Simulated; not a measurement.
Debugging a comparison of functionals at one structure of La3Ga, space group Pm-3m (unnamed code through its Python package).

`la3ga.cif`
```cif
data_La3Ga
_cell_length_a 4.930683
_cell_length_b 4.930683
_cell_length_c 4.930683
_cell_angle_alpha 90.00000
_cell_angle_beta 90.00000
_cell_angle_gamma 90.00000
_symmetry_space_group_name_H-M 'P 1'
_symmetry_Int_Tables_number 1
loop_
_symmetry_equiv_pos_as_xyz
'x, y, z'
loop_
_atom_site_label
_atom_site_type_symbol
_atom_site_fract_x
_atom_site_fract_y
_atom_site_fract_z
La1 La    0.000000    0.500000    0.500000
La2 La    0.500000    0.500000    0.000000
La3 La    0.500000    0.000000    0.500000
Ga4 Ga    0.000000    0.000000    0.000000
```

The script, `xc.py`:
```python
# -*- coding: utf-8 -*-
"""One structure of La3Ga under several functionals."""

import dft as az
from ase.io import read

atoms = read("la3ga.cif")
la3ga = az.Crystal.from_ase(atoms)

base = (
    la3ga.calculation()
    .basis(420)  # plane waves up to this kinetic energy
    .kpoints(spacing=0.32)
    .occupations("fixed")
    .scf(max_iterations=65)
    .forces()  # eV per angstrom
    .stress()  # positive in compression
)

rows = []
for value in ["pbesol", "lda", "blyp"]:
    report = base.functional(value).run(threads=1).report
    rows.append((value, report["free_energy_ev"] / len(report["lattice"]["sites"]), report["n_iterations"], sum(report["stress_gpa"][i][i] for i in range(3)) / 3, max(abs(f) for row in report["forces_ev_ang"] for f in row), report["n_kpoints"]))

print("  functional   F/atom (eV)    iterations       P (GPa)  max component (eV/A)      k-points")
for row in rows:
    print(f"{str(row[0]):>12s}  {row[1]:12.5f}  {row[2]:12d}  {row[3]:12.3f}  {row[4]:20.4f}  {row[5]:12d}")
```

Output of `python xc.py`:
```text
RunWarning: iter 1: σ=0 fill of 23 bands saw a band overlap (occupied 11.9932 eV > unoccupied 10.6237 eV) — on an unconverged iterate often a transient of an unconverged empty band; one that stands at the close is told there (band_overlap_at_count); if the run fails to converge, the spectrum is likely genuinely metallic at σ=0 — use a smearing of finite width or the tetrahedron method (which not every kind of run takes: see the entry of scf.occupations.method in the input reference), with at [...]
RunWarning: a fill by count may have filled part of one level: at k-index 8 the highest filled band, 11.578168 eV, and the lowest empty band, 11.578168 eV, stand 1.776e-15 eV apart, within the solve's uncertainty, 3.162e-4 eV. If they are one level, whatever splits it, however little, can move the result. A smearing (`scf.occupations.method` with a `width`) well over the split that the run's distortions make, where the deck can take one, can fill the level evenly. On an open shell (a free atom, [...]
RunWarning: the bands overlap at the fill by count (23 filled at each k-point of a channel): the highest filled level, 11.979962 eV at k-index 9, stands 1.3969 eV over the lowest empty one, 10.583064 eV at k-index 0, so that a fill of the lowest levels lies lower and no gap is reported. A metal, or a carrier in a host's bands, wants a smearing of finite width or the tetrahedron method (`scf.occupations.method`). A defect's level that its images broaden is meant whole, and this fill is then the [...]
  functional   F/atom (eV)    iterations       P (GPa)  max component (eV/A)      k-points
      pbesol   -5556.96442             7        -1.656                0.0000            10
         lda   -5484.04682             7        -3.226                0.0000            10
        blyp   -5650.07134             8         4.205                0.0000            10
```
(Warnings from the package without file and line, shortened, repeats left out.)

The script ran to its end, but the result can't be trusted. Why?

The fault: fixed occupations, though the bands overlap at this level of theory. The correction:

```diff
--- before
+++ after
@@ -13,3 +13,3 @@
     .kpoints(spacing=0.32)
-    .occupations("fixed")
+    .occupations("Fermi-Dirac")
     .scf(max_iterations=65)
```

After the fix:

Output of `python xc.py`:
```text
  functional   F/atom (eV)    iterations       P (GPa)  max component (eV/A)      k-points
      pbesol   -5557.04388             7        -2.181                0.0000            10
         lda   -5484.12585             7        -3.736                0.0000            10
        blyp   -5650.14759             8         3.711                0.0000            10
```

Notes:
- BLYP can be off by several per cent in the lattices of metals, and by several GPa in the pressure at a fixed cell.
- For a metal this k-point mesh is coarse: on a finer one energies can move by several to tens of meV an atom and pressures by half a GPa or more, differences at one mesh by less.
- Forces vanish by symmetry here and test nothing.
- Pressure is positive in compression.
- The structure comes from a database of computed cells and needn't be a stable or known phase.
- Total energies of different functionals can't be compared; pressures, moments and gaps at this one structure can.
- It ran for 12 s on 1 thread of Arm Neoverse V1 (shared host), peak memory 0.51 GiB.
